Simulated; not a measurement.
# CH₈AlSbSi: a spread of methods and bases

Aim: run CH₈AlSbSi under a spread of inputs, and see what each costs and gives.

Method: the settings change from run to run; program: unnamed code, Gaussian basis.

## (1) The geometry

An earlier PBE0-D4 in a triple-zeta def2 set relaxation fixed the geometry. Sb takes a core potential in def2 sets; no spin-orbit term is included.

SMILES `[CH3][AlH][SiH2][SbH2]`, 12 atoms, charge 0, spin multiplicity 1.

Atoms are counted from 1 here; the program's logs count them from 0.

Bond lengths: C1–Al2 1.955 Å, C1–H5 1.093 Å, C1–H6 1.093 Å, C1–H7 1.095 Å, Al2–Si3 2.413 Å, Al2–H8 1.590 Å, Si3–Sb4 2.624 Å, Si3–H9 1.488 Å, Si3–H10 1.487 Å, Sb4–H11 1.763 Å, Sb4–H12 1.709 Å. Angles: Al2–C1–H5 111.7°, Al2–C1–H6 111.9°, Al2–C1–H7 109.9°, H5–C1–H6 108.3°, H5–C1–H7 107.4°, H6–C1–H7 107.5°, C1–Al2–Si3 119.9°, C1–Al2–H8 124.9°, Si3–Al2–H8 115.0°, Al2–Si3–Sb4 77.6°, Al2–Si3–H9 123.9°, Al2–Si3–H10 124.4°, Sb4–Si3–H9 105.4°, Sb4–Si3–H10 104.7°, H9–Si3–H10 109.3°, Si3–Sb4–H11 87.6°, Si3–Sb4–H12 90.4°, H11–Sb4–H12 89.0°.

## (2) wB97X/def2-mTZVPP

Options: atoms shaken by 0.08 Å, the search for lower states set to light.

in.yaml reads:

```yaml
crystal:
  periodic: [false, false, false]
  atoms:
    - {symbol: C, position_ang: [-0.940916, 1.730732, 0.021011]}
    - {symbol: Al, position_ang: [-1.001174, -0.174086, -0.458798]}
    - {symbol: Si, position_ang: [1.196215, -0.958426, -1.194825]}
    - {symbol: Sb, position_ang: [1.056411, -1.812415, 1.297767]}
    - {symbol: H, position_ang: [-1.745898, 1.718206, 0.867939]}
    - {symbol: H, position_ang: [-0.031335, 2.143568, 0.613738]}
    - {symbol: H, position_ang: [-1.058562, 2.470348, -0.550777]}
    - {symbol: H, position_ang: [-2.252854, -0.979038, -0.817716]}
    - {symbol: H, position_ang: [1.527871, -2.297818, -1.884063]}
    - {symbol: H, position_ang: [2.617325, -0.336090, -1.131699]}
    - {symbol: H, position_ang: [-0.594371, -1.245905, 1.195613]}
    - {symbol: H, position_ang: [1.598068, -0.532379, 1.820166]}
basis:
  gaussian: {orbitals: def2-mTZVPP}
hamiltonian: {xc: {name: wB97X}}
scf: {lower_state_search: light}
output: {forces: true}
```

Launch:

```
dft run in.yaml --threads 4 --pin off --events-out ev --progress --plain --max-ram 10444MiB
```

The log of the run, shortened:

```text
Functional definition: wB97X
  name "wB97X"
  cite "Chai & Head-Gordon, J. Chem. Phys. 128, 084106 (2008) doi:10.1063/1.2834918"
  cite "Becke, J. Chem. Phys. 107, 8554 (1997) doi:10.1063/1.475007"
[...]
  # The coefficients of nought are those of the uniform gas.
[...]
      + exact_x_lr(omega)
[...]
      + integral(e_c_pw_opposite_spin*poly(b97_u_opposite, 1, cos1, cos2, cos3, cos4))
1417 factors; integrals over basis functions are off by at most 9.6e-4 eV
390 factors; integrals over basis functions are off by at most 4.9e-6 eV
[...]
mean field -22178.97144847 eV, -815.0621672845 hartree, gradient 1.6e-5 eV, S^2 0.000000; 0 other end points of the search recorded, 0 dependent functions left out
[...]
reference -22178.97140383 eV, -815.0621656440 hartree; 32, 32 occupied and 112, 112 virtual orbitals, 1417 factors
Total energy: -22178.97140383 eV, -815.0621656440 hartree
Atom 0 at    -0.940916     1.730732     0.021011 Å, force     1.337372    -5.298201     8.100124 eV/Å
Atom 1 at    -1.001174    -0.174086    -0.458798 Å, force     1.384917     0.998194    -0.595820 eV/Å
Atom 2 at     1.196215    -0.958426    -1.194825 Å, force     1.557731    -1.104154    -0.253736 eV/Å
Atom 3 at     1.056411    -1.812415     1.297767 Å, force    -1.641017    -4.678764    -2.070735 eV/Å
Atom 4 at    -1.745898     1.718206     0.867939 Å, force     0.961449     0.544518    -1.476979 eV/Å
Atom 5 at    -0.031335     2.143568     0.613738 Å, force    -0.993015    -1.367057    -0.769763 eV/Å
Atom 6 at    -1.058562     2.470348    -0.550777 Å, force    -1.824581     5.699550    -5.332287 eV/Å
Atom 7 at    -2.252854    -0.979038    -0.817716 Å, force    -0.526141    -0.411187    -0.021729 eV/Å
Atom 8 at     1.527871    -2.297818    -1.884063 Å, force    -0.430457     0.748713     0.246103 eV/Å
Atom 9 at     2.617325    -0.336090    -1.131699 Å, force    -1.138443    -0.001427    -0.080697 eV/Å
Atom 10 at    -0.594371    -1.245905     1.195613 Å, force    -0.339011     0.286903     0.359388 eV/Å
Atom 11 at     1.598068    -0.532379     1.820166 Å, force     1.651196     4.582911     1.896132 eV/Å
Dipole moment:     0.057216     0.081630     0.224171 e Å
```

Run time: 6.5 s. Hardware: 4 threads of Arm Neoverse V1, shared host; peak memory 0.5 GiB.

Largest force 9.771 eV/Å, dipole 1.18 D.

## (3) CAM-B3LYP/def2-TZVPD

This run has charge +1, multiplicity 2, D3(BJ) dispersion.

in.yaml reads:

```yaml
crystal:
  periodic: [false, false, false]
  atoms:
    - {symbol: C, position_ang: [-0.966244, 1.728616, 0.178395]}
    - {symbol: Al, position_ang: [-0.869716, -0.081554, -0.554803]}
    - {symbol: Si, position_ang: [1.271053, -1.037063, -1.125957]}
    - {symbol: Sb, position_ang: [0.921257, -1.868300, 1.337744]}
    - {symbol: H, position_ang: [-1.745708, 1.815273, 0.939663]}
    - {symbol: H, position_ang: [-0.017659, 2.039874, 0.622206]}
    - {symbol: H, position_ang: [-1.205884, 2.441192, -0.617967]}
    - {symbol: H, position_ang: [-2.127200, -0.985351, -0.915215]}
    - {symbol: H, position_ang: [1.438323, -2.271637, -1.938690]}
    - {symbol: H, position_ang: [2.558827, -0.293374, -1.092925]}
    - {symbol: H, position_ang: [-0.692647, -1.162777, 1.266491]}
    - {symbol: H, position_ang: [1.512698, -0.380000, 1.935157]}
basis:
  gaussian: {orbitals: def2-TZVPD}
total_charge: 1
magnetization: {spin_polarized: true, initial_magnetization: 1}
hamiltonian: {xc: {name: CAM-B3LYP}, dispersion: d3bj}
```

The command is unchanged.

The log of the run, shortened:

```text
Functional definition: CAM-B3LYP
  name "CAM-B3LYP"
  cite "Yanai, Tew & Handy, Chem. Phys. Lett. 393, 51 (2004) doi:10.1016/j.cplett.2004.06.011"
  cite "Iikura, Tsuneda, Yanai & Hirao, J. Chem. Phys. 115, 3540 (2001) doi:10.1063/1.1383587"
  cite "Becke, Phys. Rev. A 38, 3098 (1988) doi:10.1103/PhysRevA.38.3098"
  cite "Lee, Yang & Parr, Phys. Rev. B 37, 785 (1988) doi:10.1103/PhysRevB.37.785"
  cite "Vosko, Wilk & Nusair, Can. J. Phys. 58, 1200 (1980) doi:10.1139/p80-159"
[...]
  # Exact exchange under (alpha + beta erf(omega r))/r, Becke's under what is left of 1/r.
[...]
1622 factors; their error is unknown
670 factors; integrals over basis functions are off by at most 1.2e-5 eV
[...]
mean field -22171.24114110 eV, -814.7780837284 hartree, gradient 2.9e-5 eV, S^2 0.764415; 0 other end points of the search recorded, 0 dependent functions left out
reference -22171.24130277 eV, -814.7780896696 hartree; 32, 31 occupied and 219, 220 virtual orbitals, 1622 factors
Total energy: -22171.55263209 eV, -814.7895308110 hartree
```

Run time: 15 s. Hardware: 4 threads of Arm Neoverse V1, shared host; peak memory 1.4 GiB.

⟨S²⟩ 0.764.

## (4) PBE0-DH/def2-mTZVPP

Changes to in.yaml since step 3:

```diff
@@ -16,5 +16,4 @@
 basis:
-  gaussian: {orbitals: def2-TZVPD}
-total_charge: 1
-magnetization: {spin_polarized: true, initial_magnetization: 1}
-hamiltonian: {xc: {name: CAM-B3LYP}, dispersion: d3bj}
+  gaussian: {orbitals: def2-mTZVPP}
+hamiltonian: {xc: {name: PBE0-DH}}
+output: {forces: true}
```

Launched as before.

The log of the run, shortened:

```text
Functional definition: PBE0-DH
  name "PBE0-DH"
  cite "Brémond & Adamo, J. Chem. Phys. 135, 024106 (2011) doi:10.1063/1.3604569"
  cite "Perdew, Burke & Ernzerhof, Phys. Rev. Lett. 77, 3865 (1996) doi:10.1103/PhysRevLett.77.3865"
[...]
1419 factors; integrals over basis functions are off by at most 1.1e-3 eV
[...]
mean field -22166.31447942 eV, -814.5970322511 hartree, gradient 4.3e-6 eV, S^2 0.000000; 0 other end points of the search recorded, 0 dependent functions left out
15 core orbitals not correlated: weight in the atoms' cores, before any rotation towards them, 1.000 or more for the frozen orbitals, at most 0.000 for the correlated occupied ones
reference -22166.31450603 eV, -814.5970332291 hartree; 17, 17 occupied and 112, 112 virtual orbitals, 1419 factors
second order -16.71908797 eV of doubles, -0.00000000 eV of singles
[...]
Atom 2 at     1.271053    -1.037063    -1.125957 Å, force     0.125405    -0.067636    -0.028658 eV/Å
Atom 3 at     0.921257    -1.868300     1.337744 Å, force    -0.025179     0.149216     0.029675 eV/Å
Atom 4 at    -1.745708     1.815273     0.939663 Å, force     0.081644     0.010497    -0.072836 eV/Å
Atom 5 at    -0.017659     2.039874     0.622206 Å, force    -0.106538    -0.010352    -0.039889 eV/Å
Atom 6 at    -1.205884     2.441192    -0.617967 Å, force     0.027101    -0.049807     0.102060 eV/Å
Atom 7 at    -2.127200    -0.985351    -0.915215 Å, force     0.063740     0.053072     0.019358 eV/Å
Atom 8 at     1.438323    -2.271637    -1.938690 Å, force    -0.018027     0.117136     0.066493 eV/Å
Atom 9 at     2.558827    -0.293374    -1.092925 Å, force    -0.117434    -0.063857    -0.007283 eV/Å
Atom 10 at    -0.692647    -1.162777     1.266491 Å, force     0.103778    -0.048239     0.026051 eV/Å
Atom 11 at     1.512698    -0.380000     1.935157 Å, force    -0.048771    -0.121211    -0.041621 eV/Å
Dipole moment:     0.162407     0.021714     0.076285 e Å
```

It took 7.5 s on 4 threads of Arm Neoverse V1, shared host; peak memory 0.54 GiB.

Largest force 0.154 eV/Å, dipole 0.87 D.

## (5) r2SCAN0/def2-TZVPD

This run has atoms shaken by 0.03 Å, a grid of angular degree 23, a point charge of 1.00 e beside it, D3(BJ) with three-body dispersion.

in.yaml reads:

```yaml
crystal:
  periodic: [false, false, false]
  atoms:
    - {symbol: C, position_ang: [-1.002108, 1.727847, 0.167417]}
    - {symbol: Al, position_ang: [-0.893486, -0.040063, -0.582021]}
    - {symbol: Si, position_ang: [1.252236, -1.021624, -1.145717]}
    - {symbol: Sb, position_ang: [0.868622, -1.889761, 1.346188]}
    - {symbol: H, position_ang: [-1.765199, 1.849235, 0.970775]}
    - {symbol: H, position_ang: [-0.111113, 2.029489, 0.596093]}
    - {symbol: H, position_ang: [-1.200118, 2.436023, -0.606832]}
    - {symbol: H, position_ang: [-2.082032, -0.953077, -0.899294]}
    - {symbol: H, position_ang: [1.438452, -2.315105, -1.925864]}
    - {symbol: H, position_ang: [2.569302, -0.292372, -1.105228]}
    - {symbol: H, position_ang: [-0.651987, -1.206764, 1.281618]}
    - {symbol: H, position_ang: [1.483437, -0.313184, 1.923703]}
basis:
  gaussian: {orbitals: def2-TZVPD, final_grid: {core_spheres: 8, valence_spheres: 7, degree: 23}, point_charges: [{charge: 1.00, position_ang: [5.651, 0.911, 0.551]}]}
hamiltonian: {xc: {name: r2SCAN0}, dispersion: d3bjatm}
output: {forces: true}
```

The command is unchanged.

The log of the run, shortened:

```text
Functional definition: r2SCAN0
  name "r2SCAN0"
  cite "Bursch, Neugebauer, Ehlert & Grimme, J. Chem. Phys. 156, 134105 (2022) doi:10.1063/5.0086040"
  cite "Furness, Kaplan, Ning, Perdew & Sun, J. Phys. Chem. Lett. 11, 8208 (2020) doi:10.1021/acs.jpclett.0c02405"
  cite "Furness, Kaplan, Ning, Perdew & Sun, J. Phys. Chem. Lett. 11, 9248 (2020) doi:10.1021/acs.jpclett.0c03077"
  parent r2scan
[...]
1655 factors; their error is unknown
[...]
mean field -22179.62675309 eV, -815.0862492850 hartree, gradient 5.5e-5 eV, S^2 0.000000; 0 other end points of the search recorded, 0 dependent functions left out
[...]
reference -22179.62676761 eV, -815.0862498187 hartree; 32, 32 occupied and 219, 219 virtual orbitals, 1655 factors
Total energy: -22179.74240128 eV, -815.0904992776 hartree
Atom 0 at    -1.002108     1.727847     0.167417 Å, force    -1.834641    -0.603239     0.518093 eV/Å
[...]
Atom 2 at     1.252236    -1.021624    -1.145717 Å, force     0.067956    -0.612190    -0.053167 eV/Å
Atom 3 at     0.868622    -1.889761     1.346188 Å, force     1.284044     0.589464     0.125676 eV/Å
Atom 4 at    -1.765199     1.849235     0.970775 Å, force     0.363455    -0.193035    -0.785919 eV/Å
Atom 5 at    -0.111113     2.029489     0.596093 Å, force     2.008548     0.562649     0.890996 eV/Å
Atom 6 at    -1.200118     2.436023    -0.606832 Å, force    -0.384087     0.536273    -0.568877 eV/Å
Atom 7 at    -2.082032    -0.953077    -0.899294 Å, force    -0.479166    -0.445726    -0.177342 eV/Å
Atom 8 at     1.438452    -2.315105    -1.925864 Å, force    -0.016921     0.666361     0.285064 eV/Å
Atom 9 at     2.569302    -0.292372    -1.105228 Å, force    -0.105148    -0.113190     0.041391 eV/Å
Atom 10 at    -0.651987    -1.206764     1.281618 Å, force    -0.908867     0.385393    -0.026631 eV/Å
Atom 11 at     1.483437    -0.313184     1.923703 Å, force    -0.269702    -0.841550    -0.248254 eV/Å
Dipole moment:    -0.413525    -0.080002     0.032871 e Å
```

It took 6.5 s on 4 threads of Arm Neoverse V1, shared host; peak memory 0.86 GiB.

Largest force 2.268 eV/Å, dipole 2.03 D.

[end of part 1 of 2]
